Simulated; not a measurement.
**SnH₄+ (doublet): one geometry, many settings at a displaced geometry (v1)**

What do other methods and options give for SnH₄+ (doublet) at this geometry, and how long do they take?

The runs use an electronic-structure code, Gaussian basis; the settings change from run to run.

13 further runs of the same task are left out: 6 that didn't finish, 7 set aside as unsound or not needed.

## 1. What is computed

The geometry is a PBE0/def2-TZVP stationary point (not a proven minimum) with its atoms shifted at random (size 0.040 Å). No spin-orbit coupling is included. Elements past krypton take def2 core potentials.

5 atoms, charge 1, spin multiplicity 2.

Atoms are counted from 1 here; the program's logs count them from 0.

Bond lengths: Sn1–H2 1.708 Å, Sn1–H3 1.646 Å, Sn1–H4 1.749 Å, Sn1–H5 1.750 Å. Angles: H2–Sn1–H3 96.4°, H2–Sn1–H4 98.1°, H2–Sn1–H5 144.3°, H3–Sn1–H4 139.9°, H3–Sn1–H5 96.4°, H4–Sn1–H5 93.2°.

## 2. CCSD(T) on UHF/def2-mTZVP

in.yaml

```yaml
crystal:
  periodic: [false, false, false]
  atoms:
    - {symbol: Sn, position_ang: [0.000882, -0.000032, 0.001350]}
    - {symbol: H, position_ang: [0.576157, 1.135430, 1.140485]}
    - {symbol: H, position_ang: [-0.534073, -1.105191, 1.098141]}
    - {symbol: H, position_ang: [-0.629028, 1.129569, -1.176177]}
    - {symbol: H, position_ang: [0.483093, -1.156028, -1.221387]}
basis:
  gaussian: {orbitals: def2-mTZVP}
total_charge: 1
magnetization: {spin_polarized: true, initial_magnetization: 1}
correlation: {method: ccsd_t, electrons: valence, diis_vectors: 4}
output: {forces: true}
```

The run is started by

```
$ dft run in.yaml --threads 1 --pin off --events-out ev --progress --plain --max-ram 2393MiB
```

The log of the run:

```text
Functional definition: HF
  name "HF"
  cite "Fock, Z. Phys. 61, 126 (1930) doi:10.1007/BF01340294"
  parent pbe
  exchange = exact_x
  correlation = 0
578 factors; integrals over basis functions are off by at most 2.2e-4 eV
mean field evaluation 1: about -5856.1570 eV, gradient 6.2e0 eV
mean field evaluation 2: about -5856.2124 eV, gradient 6.3e0 eV
mean field evaluation 4: about -5856.8074 eV, gradient 1.1e0 eV
mean field evaluation 8: about -5856.8579 eV, gradient 2.4e-1 eV
mean field evaluation 16: about -5856.8694 eV, gradient 2.6e-6 eV
mean field evaluation 32: about -5855.7712 eV, gradient 5.7e0 eV
mean field evaluation 64: about -5855.0130 eV, gradient 7.2e-4 eV
mean field evaluation 96: about -5855.0126 eV, gradient 1.1e-1 eV
mean field evaluation 128: about -5854.3409 eV, gradient 3.1e-1 eV
mean field -5856.86935266 eV, -215.2359787815 hartree, gradient 3.9e-6 eV, S^2 0.815797; 7 other end points of the search recorded, 0 dependent functions left out
determinant -5856.86935266 eV, -215.2359787815 hartree, with singles and doubles -5861.33342750 eV, -215.4000305062 hartree
determinant -5855.01297608 eV, -215.1677582006 hartree, with singles and doubles -5859.25636131 eV, -215.3236997314 hartree
determinant -5854.88678493 eV, -215.1631207614 hartree, with singles and doubles -5859.18970365 eV, -215.3212501076 hartree
determinant -5854.43037321 eV, -215.1463479399 hartree, with singles and doubles -5859.17630886 eV, -215.3207578581 hartree
4 core orbitals not correlated: weight in the atoms' cores, before any rotation towards them, 1.000 or more for the frozen orbitals, at most 0.000 for the correlated occupied ones
reference -5856.86935266 eV, -215.2359787815 hartree; 9, 8 occupied and 35, 36 virtual orbitals, 578 factors
second order -3.59334262 eV of doubles, -0.00000000 eV of singles
cycle   1  -4.44856080 eV  change   -7.6e-2 eV  update   1.5e-2
cycle   2  -4.45584448 eV  change   -7.3e-3 eV  update   5.6e-3
cycle   3  -4.45832874 eV  change   -2.5e-3 eV  update   2.6e-3
cycle   4  -4.45969931 eV  change   -1.4e-3 eV  update   1.7e-3
cycle   5  -4.46101395 eV  change   -1.3e-3 eV  update   9.4e-4
cycle   6  -4.46169980 eV  change   -6.9e-4 eV  update   2.9e-4
cycle   7  -4.46181840 eV  change   -1.2e-4 eV  update   8.9e-5
cycle   8  -4.46182510 eV  change   -6.7e-6 eV  update   4.3e-5
cycle   9  -4.46180383 eV  change    2.1e-5 eV  update   2.0e-5
cycle  10  -4.46179282 eV  change    1.1e-5 eV  update   8.9e-6
cycle  11  -4.46178875 eV  change    4.1e-6 eV  update   4.2e-6
cycle  12  -4.46178586 eV  change    2.9e-6 eV  update   2.3e-6
cycle  13  -4.46178342 eV  change    2.4e-6 eV  update   1.3e-6
cycle  14  -4.46178200 eV  change    1.4e-6 eV  update   7.4e-7
cycle  15  -4.46178197 eV  change    3.2e-8 eV  update   3.2e-7
perturbative correction -0.13637835 eV, -0.0050118118 hartree
the calculation of the forces begins
Total energy: -5861.46751297 eV, -215.4049580562 hartree
Atom 0 at     0.000882    -0.000032     0.001350 Å, force     0.143405     0.572170    -0.793650 eV/Å
Atom 1 at     0.576157     1.135430     1.140485 Å, force     0.273574     0.394151     0.190423 eV/Å
Atom 2 at    -0.534073    -1.105191     1.098141 Å, force    -0.506256    -1.014976     0.877381 eV/Å
Atom 3 at    -0.629028     1.129569    -1.176177 Å, force    -0.035905     0.097395    -0.123735 eV/Å
Atom 4 at     0.483093    -1.156028    -1.221387 Å, force     0.125182    -0.048740    -0.150419 eV/Å
Dipole moment:     0.009363     0.004197    -0.046025 e Å
```

Wall time 8.5 s (1 thread of Arm Neoverse V2, shared host).

From the report: ⟨S²⟩ of the determinant 0.816 (pure doublet: 0.75); correlation -4.5982 eV; T1 0.029; largest double amplitude 0.07.

## 3. NEVPT2(7,4)/def2-SVP

Edit in.yaml of step 2 so:

```diff
@@ -9,6 +9,6 @@
 basis:
-  gaussian: {orbitals: def2-mTZVP}
+  gaussian: {orbitals: def2-SVP}
 total_charge: 1
-magnetization: {spin_polarized: true, initial_magnetization: 1}
-correlation: {method: ccsd_t, electrons: valence, diis_vectors: 4}
-output: {forces: true}
+magnetization: {spin_polarized: false, initial_magnetization: 1}
+hamiltonian: {pseudopotentials: {relativity: none}}
+correlation: {method: sc_nevpt2, electrons: outside_noble_gas, active_space: {window: {electrons: 7, orbitals: 4}, states: [{multiplicity: 2, weights: [0.5, 1, 0.5, 1]}], root: 0}}
```

Same command.

The log of the run:

```text
Functional definition: HF
  name "HF"
  cite "Fock, Z. Phys. 61, 126 (1930) doi:10.1007/BF01340294"
  parent pbe
  exchange = exact_x
  correlation = 0
979 factors; integrals over basis functions are off by at most 1.6e-7 eV
mean field evaluation 1: about -5856.3545 eV, gradient 7.2e0 eV
mean field evaluation 2: about -5856.3623 eV, gradient 7.2e0 eV
mean field evaluation 4: about -5856.6837 eV, gradient 3.7e-1 eV
mean field evaluation 8: about -5856.6883 eV, gradient 1.9e-1 eV
mean field evaluation 16: about -5855.4667 eV, gradient 7.0e0 eV
mean field evaluation 32: about -5855.2117 eV, gradient 7.6e0 eV
mean field -5856.69175302 eV, -215.2294521151 hartree, gradient 6.5e-6 eV, S^2 0.750000; 4 other end points of the search recorded, 0 dependent functions left out
reference -5856.69175302 eV, -215.2294521151 hartree; 13, 12 occupied and 33, 34 virtual orbitals, 979 factors
state -5856.59859581 eV, -215.2260286510 hartree
state -5854.22975704 eV, -215.1389754317 hartree
state -5854.06616558 eV, -215.1329635565 hartree
state -5848.54397679 eV, -214.9300268617 hartree
state -5856.59859581 eV, -215.2260286510 hartree; corrected -5859.08098382 eV, -215.3172547275 hartree
state -5854.22975704 eV, -215.1389754317 hartree; corrected -5856.84855348 eV, -215.2352144258 hartree
state -5854.06616558 eV, -215.1329635565 hartree; corrected -5856.72546826 eV, -215.2306911275 hartree
state -5848.54397679 eV, -214.9300268617 hartree; corrected -5851.60714023 eV, -215.0425960419 hartree
Total energy: -5859.08098382 eV, -215.3172547275 hartree
```

Wall time 1.1 s (1 thread of Arm Neoverse V2, shared host).

From the report: 4 determinants; active occupations (of the averaged states) 1.83, 1.83, 1.67, 1.67.

## 4. CCSDT on UHF/def2-SVP

in.yaml

```yaml
crystal:
  periodic: [false, false, false]
  atoms:
    - {symbol: Sn, position_ang: [0.000882, -0.000032, 0.001350]}
    - {symbol: H, position_ang: [0.576157, 1.135430, 1.140485]}
    - {symbol: H, position_ang: [-0.534073, -1.105191, 1.098141]}
    - {symbol: H, position_ang: [-0.629028, 1.129569, -1.176177]}
    - {symbol: H, position_ang: [0.483093, -1.156028, -1.221387]}
basis:
  gaussian: {orbitals: def2-SVP}
total_charge: 1
magnetization: {spin_polarized: true, initial_magnetization: 1}
correlation: {method: ccsdt, electrons: outside_noble_gas}
accuracy: high
scf: {lower_state_search: light}
```

Same command.

The log of the run:

```text
Functional definition: HF
  name "HF"
  cite "Fock, Z. Phys. 61, 126 (1930) doi:10.1007/BF01340294"
  parent pbe
  exchange = exact_x
  correlation = 0
1125 factors; integrals over basis functions are off by at most 2.6e-9 eV
mean field evaluation 1: about -5856.3577 eV, gradient 6.1e0 eV
mean field evaluation 2: about -5856.3934 eV, gradient 6.1e0 eV
mean field evaluation 4: about -5856.9310 eV, gradient 1.1e0 eV
mean field evaluation 8: about -5856.9715 eV, gradient 2.6e-1 eV
mean field evaluation 16: about -5856.9847 eV, gradient 3.7e-7 eV
mean field evaluation 32: about -5856.9846 eV, gradient 1.4e-2 eV
mean field evaluation 64: about -5856.9286 eV, gradient 6.0e-1 eV
mean field evaluation 96: about -5855.1298 eV, gradient 1.3e-3 eV
mean field evaluation 128: about -5855.1142 eV, gradient 5.5e-1 eV
mean field evaluation 160: about -5855.1298 eV, gradient 3.1e-4 eV
mean field -5856.98465568 eV, -215.2402160893 hartree, gradient 2.1e-8 eV, S^2 0.811583; 8 other end points of the search recorded, 0 dependent functions left out
determinant -5856.98465568 eV, -215.2402160893 hartree, with singles and doubles -5860.26937415 eV, -215.3609272666 hartree
determinant -5855.12982177 eV, -215.1720522007 hartree, with singles and doubles -5858.19925399 eV, -215.2848517540 hartree
determinant -5855.00913511 eV, -215.1676170477 hartree, with singles and doubles -5858.14418705 eV, -215.2828280812 hartree
determinant -5854.56146483 eV, -215.1511654683 hartree, with singles and doubles -5858.10973130 eV, -215.2815618561 hartree
9 core orbitals not correlated: weight in the atoms' cores, before any rotation towards them, 0.998 or more for the frozen orbitals, at most 0.002 for the correlated occupied ones
reference -5856.98465568 eV, -215.2402160893 hartree; 4, 3 occupied and 33, 34 virtual orbitals, 1125 factors
second order -2.37836329 eV of doubles, -0.00000000 eV of singles
cycle   1  -2.90503994 eV  change   -5.3e-1 eV  update   7.4e-2
cycle   2  -3.29515758 eV  change   -3.9e-1 eV  update   4.2e-2
cycle   3  -3.34458818 eV  change   -4.9e-2 eV  update   2.1e-2
cycle   4  -3.36976339 eV  change   -2.5e-2 eV  update   1.2e-2
cycle   5  -3.37688841 eV  change   -7.1e-3 eV  update   7.5e-3
cycle   6  -3.37722956 eV  change   -3.4e-4 eV  update   3.6e-3
cycle   7  -3.38033513 eV  change   -3.1e-3 eV  update   1.8e-3
cycle   8  -3.38038071 eV  change   -4.6e-5 eV  update   7.5e-4
cycle   9  -3.37962702 eV  change    7.5e-4 eV  update   3.1e-4
cycle  10  -3.37991355 eV  change   -2.9e-4 eV  update   1.4e-4
cycle  11  -3.37993342 eV  change   -2.0e-5 eV  update   6.6e-5
cycle  12  -3.37991590 eV  change    1.8e-5 eV  update   2.8e-5
cycle  13  -3.37987780 eV  change    3.8e-5 eV  update   1.1e-5
cycle  14  -3.37987063 eV  change    7.2e-6 eV  update   5.4e-6
cycle  15  -3.37987426 eV  change   -3.6e-6 eV  update   3.2e-6
cycle  16  -3.37987481 eV  change   -5.5e-7 eV  update   1.7e-6
cycle  17  -3.37987399 eV  change    8.2e-7 eV  update   9.8e-7
cycle  18  -3.37987281 eV  change    1.2e-6 eV  update   5.6e-7
cycle  19  -3.37987299 eV  change   -1.8e-7 eV  update   3.0e-7
cycle  20  -3.37987355 eV  change   -5.6e-7 eV  update   1.6e-7
cycle  21  -3.37987368 eV  change   -1.3e-7 eV  update   7.8e-8
cycle  22  -3.37987372 eV  change   -3.7e-8 eV  update   4.2e-8
cycle  23  -3.37987373 eV  change   -1.0e-8 eV  update   2.4e-8
cycle  24  -3.37987372 eV  change    1.2e-8 eV  update   2.7e-8
cycle  25  -3.37987372 eV  change   2.3e-10 eV  update   1.2e-8
cycle  26  -3.37987371 eV  change    6.4e-9 eV  update   5.5e-9
cycle  27  -3.37987371 eV  change    2.4e-9 eV  update   2.5e-9
cycle  28  -3.37987371 eV  change   1.9e-10 eV  update  9.1e-10
cycle  29  -3.37987371 eV  change  -2.5e-10 eV  update  4.0e-10
Total energy: -5860.36452939 eV, -215.3644241572 hartree
```

It took 16 s on 1 thread of Arm Neoverse V2, shared host.

From the report: ⟨S²⟩ of the determinant 0.812 (pure doublet: 0.75); correlation -3.3799 eV; T1 0.044; largest double amplitude 0.07.

## 5. CCSDT(Q) on ROHF/def2-SVP

Edit in.yaml of step 4 so:

```diff
@@ -11,5 +11,4 @@
 total_charge: 1
-magnetization: {spin_polarized: true, initial_magnetization: 1}
-correlation: {method: ccsdt, electrons: outside_noble_gas}
+magnetization: {spin_polarized: false, initial_magnetization: 1}
+correlation: {method: ccsdt_q, electrons: outside_noble_gas}
 accuracy: high
-scf: {lower_state_search: light}
```

Same command.

The log of the run:

```text
Functional definition: HF
  name "HF"
  cite "Fock, Z. Phys. 61, 126 (1930) doi:10.1007/BF01340294"
  parent pbe
  exchange = exact_x
  correlation = 0
1125 factors; integrals over basis functions are off by at most 2.6e-9 eV
mean field evaluation 1: about -5856.3218 eV, gradient 7.2e0 eV
mean field evaluation 2: about -5856.3575 eV, gradient 7.2e0 eV
mean field evaluation 4: about -5856.6840 eV, gradient 3.8e-1 eV
mean field evaluation 8: about -5856.6883 eV, gradient 1.9e-1 eV
mean field evaluation 16: about -5856.6918 eV, gradient 7.2e-9 eV
mean field evaluation 32: about -5856.5303 eV, gradient 2.6e0 eV
mean field evaluation 64: about -5854.2456 eV, gradient 2.6e0 eV
mean field -5856.69175304 eV, -215.2294521160 hartree, gradient 3.6e-8 eV, S^2 0.750000; 4 other end points of the search recorded, 0 dependent functions left out
mean field evaluation 96: about -5856.9847 eV, gradient 1.9e-4 eV
9 core orbitals not correlated: weight in the atoms' cores, before any rotation towards them, 0.997 or more for the frozen orbitals, at most 0.002 for the correlated occupied ones
reference -5856.69175304 eV, -215.2294521160 hartree; 4, 3 occupied and 33, 34 virtual orbitals, 1125 factors
second order -2.61028381 eV of doubles, -0.11644954 eV of singles
cycle   1  -3.28204065 eV  change   -5.5e-1 eV  update   7.2e-2
cycle   2  -3.63346246 eV  change   -3.5e-1 eV  update   3.5e-2
cycle   3  -3.65293791 eV  change   -1.9e-2 eV  update   1.4e-2
cycle   4  -3.66960957 eV  change   -1.7e-2 eV  update   8.9e-3
cycle   5  -3.67206300 eV  change   -2.5e-3 eV  update   4.8e-3
cycle   6  -3.66972503 eV  change    2.3e-3 eV  update   2.3e-3
cycle   7  -3.67141522 eV  change   -1.7e-3 eV  update   1.3e-3
cycle   8  -3.67118911 eV  change    2.3e-4 eV  update   5.2e-4
cycle   9  -3.67079706 eV  change    3.9e-4 eV  update   2.3e-4
cycle  10  -3.67097760 eV  change   -1.8e-4 eV  update   1.0e-4
cycle  11  -3.67100966 eV  change   -3.2e-5 eV  update   3.9e-5
cycle  12  -3.67099888 eV  change    1.1e-5 eV  update   1.4e-5
cycle  13  -3.67098126 eV  change    1.8e-5 eV  update   6.2e-6
cycle  14  -3.67097807 eV  change    3.2e-6 eV  update   2.7e-6
cycle  15  -3.67098026 eV  change   -2.2e-6 eV  update   1.4e-6
cycle  16  -3.67098073 eV  change   -4.8e-7 eV  update   6.6e-7
cycle  17  -3.67098019 eV  change    5.5e-7 eV  update   3.8e-7
cycle  18  -3.67097968 eV  change    5.0e-7 eV  update   2.2e-7
cycle  19  -3.67097964 eV  change    4.1e-8 eV  update   1.2e-7
cycle  20  -3.67097979 eV  change   -1.5e-7 eV  update   7.5e-8
cycle  21  -3.67097982 eV  change   -3.2e-8 eV  update   3.9e-8
cycle  22  -3.67097983 eV  change   -1.5e-8 eV  update   2.4e-8
cycle  23  -3.67097986 eV  change   -3.0e-8 eV  update   2.9e-8
cycle  24  -3.67097989 eV  change   -2.3e-8 eV  update   1.3e-8
cycle  25  -3.67097989 eV  change   -6.2e-9 eV  update   5.4e-9
cycle  26  -3.67097989 eV  change    1.0e-9 eV  update   2.2e-9
cycle  27  -3.67097989 eV  change  -4.7e-11 eV  update  8.2e-10
perturbative correction -0.00221284 eV, -0.0000813203 hartree
Total energy: -5860.36494577 eV, -215.3644394591 hartree
```

It took 19 s on 1 thread of Arm Neoverse V2, shared host; peak memory 0.33 GiB.

From the report: correlation -3.6732 eV; T1 0.034; largest double amplitude 0.07.

## 6. NEVPT2(1,9)/def2-SVP

Edit in.yaml of step 5 so:

```diff
@@ -12,3 +12,2 @@
 magnetization: {spin_polarized: false, initial_magnetization: 1}
-correlation: {method: ccsdt_q, electrons: outside_noble_gas}
-accuracy: high
+correlation: {method: sc_nevpt2, electrons: outside_noble_gas, active_space: {window: {electrons: 1, orbitals: 9}}}
```

The command is unchanged.

The log of the run:

```text
Functional definition: HF
  name "HF"
  cite "Fock, Z. Phys. 61, 126 (1930) doi:10.1007/BF01340294"
  parent pbe
  exchange = exact_x
  correlation = 0
546 factors; integrals over basis functions are off by at most 4.0e-4 eV
mean field evaluation 1: about -5856.3561 eV, gradient 7.2e0 eV
mean field evaluation 2: about -5856.3625 eV, gradient 7.2e0 eV
mean field evaluation 4: about -5856.6837 eV, gradient 3.7e-1 eV
mean field evaluation 8: about -5856.6916 eV, gradient 4.1e-2 eV
mean field evaluation 16: about -5856.5330 eV, gradient 2.8e0 eV
mean field -5856.69166279 eV, -215.2294487994 hartree, gradient 2.6e-6 eV, S^2 0.750000; 4 other end points of the search recorded, 0 dependent functions left out
reference -5856.69166279 eV, -215.2294487994 hartree; 13, 12 occupied and 33, 34 virtual orbitals, 546 factors
state -5856.69166279 eV, -215.2294487994 hartree
state -5856.69166279 eV, -215.2294487994 hartree; corrected -5859.35535104 eV, -215.3273375371 hartree
WARN: 8 active orbitals are nearly empty or full. The corrections depend on them more than the energy does, and are more stable in an active space without them
Total energy: -5859.35535104 eV, -215.3273375371 hartree
```

Run time: 1.3 s. Hardware: 1 thread of Arm Neoverse V2, shared host.

From the report: 9 determinants; active occupations 1.00, 0.00, 0.00, 0.00, 0.00, 0.00, 0.00, 0.00, 0.00. The report marks this result as in doubt.

## 7. CCSD(T)/def2-SVP

Edit in.yaml of step 6 so:

```diff
@@ -12,2 +12,5 @@
 magnetization: {spin_polarized: false, initial_magnetization: 1}
-correlation: {method: sc_nevpt2, electrons: outside_noble_gas, active_space: {window: {electrons: 1, orbitals: 9}}}
+hamiltonian: {xc: {name: PBE0}}
+correlation: {method: ccsd_t, electrons: valence}
+scf: {lower_state_search: light}
+output: {forces: true}
```

The command is unchanged.

The log of the run:

```text
Functional definition: PBE0
  name "PBE0"
  cite "Adamo & Barone, J. Chem. Phys. 110, 6158 (1999) doi:10.1063/1.478522"
  cite "Perdew, Burke & Ernzerhof, Phys. Rev. Lett. 77, 3865 (1996) doi:10.1103/PhysRevLett.77.3865"
  parent pbe
  parameter a = 0.25
  parameter kappa = 0.804
  parameter beta = 0.06672455060314922
  exchange = (1 - a)*pbe_x(kappa = kappa, mu = beta*pi^2/3) + a*exact_x
  correlation = pbe_c(beta = beta)
546 factors; integrals over basis functions are off by at most 4.0e-4 eV
mean field evaluation 1: about -5884.4000 eV, gradient 5.5e0 eV
mean field evaluation 2: about -5884.4296 eV, gradient 5.4e0 eV
mean field evaluation 4: about -5884.5349 eV, gradient 1.6e0 eV
mean field evaluation 8: about -5884.5516 eV, gradient 4.7e-2 eV
mean field evaluation 16: about -5884.5516 eV, gradient 6.4e-5 eV
mean field -5884.55161154 eV, -216.2532830318 hartree, gradient 4.1e-6 eV, S^2 0.750000; 0 other end points of the search recorded, 0 dependent functions left out
mean field evaluation 32: about -5856.9846 eV, gradient 2.4e-4 eV
4 core orbitals not correlated: weight in the atoms' cores, before any rotation towards them, 1.000 or more for the frozen orbitals, at most 0.000 for the correlated occupied ones
reference -5856.43575481 eV, -215.2200443546 hartree; 9, 8 occupied and 33, 34 virtual orbitals, 546 factors
second order -3.62007684 eV of doubles, -0.28811757 eV of singles
cycle   1  -4.34155946 eV  change   -4.3e-1 eV  update   6.4e-2
cycle   2  -4.56603450 eV  change   -2.2e-1 eV  update   2.4e-2
cycle   3  -4.58691245 eV  change   -2.1e-2 eV  update   7.3e-3
cycle   4  -4.58882800 eV  change   -1.9e-3 eV  update   3.2e-3
cycle   5  -4.58880039 eV  change    2.8e-5 eV  update   1.5e-3
cycle   6  -4.58879495 eV  change    5.4e-6 eV  update   6.5e-4
cycle   7  -4.58894002 eV  change   -1.5e-4 eV  update   3.2e-4
cycle   8  -4.58899336 eV  change   -5.3e-5 eV  update   1.8e-4
cycle   9  -4.58893237 eV  change    6.1e-5 eV  update   9.6e-5
cycle  10  -4.58896124 eV  change   -2.9e-5 eV  update   3.6e-5
cycle  11  -4.58895758 eV  change    3.7e-6 eV  update   1.2e-5
cycle  12  -4.58895760 eV  change   -1.4e-8 eV  update   3.7e-6
cycle  13  -4.58895433 eV  change    3.3e-6 eV  update   1.3e-6
cycle  14  -4.58895404 eV  change    2.9e-7 eV  update   7.2e-7
perturbative correction -0.13335023 eV, -0.0049005306 hartree
the calculation of the forces begins
Total energy: -5861.15805908 eV, -215.3935858357 hartree
Atom 0 at     0.000882    -0.000032     0.001350 Å, force     0.125469     0.563560    -0.712579 eV/Å
Atom 1 at     0.576157     1.135430     1.140485 Å, force     0.213777     0.268564     0.047436 eV/Å
Atom 2 at    -0.534073    -1.105191     1.098141 Å, force    -0.445103    -0.882273     0.730802 eV/Å
Atom 3 at    -0.629028     1.129569    -1.176177 Å, force     0.025072    -0.017016    -0.020099 eV/Å
Atom 4 at     0.483093    -1.156028    -1.221387 Å, force     0.080785     0.067165    -0.045560 eV/Å
Dipole moment:     0.010426     0.004573    -0.058147 e Å
```

Run time: 8 s. Hardware: 1 thread of Arm Neoverse V2, shared host.

From the report: correlation -4.7223 eV; T1 0.019; largest double amplitude 0.07. The orbitals are Kohn-Sham ones, so correlation energy and T1 don't compare with those on Hartree-Fock orbitals.

(Part 1 of 2 ends here.)
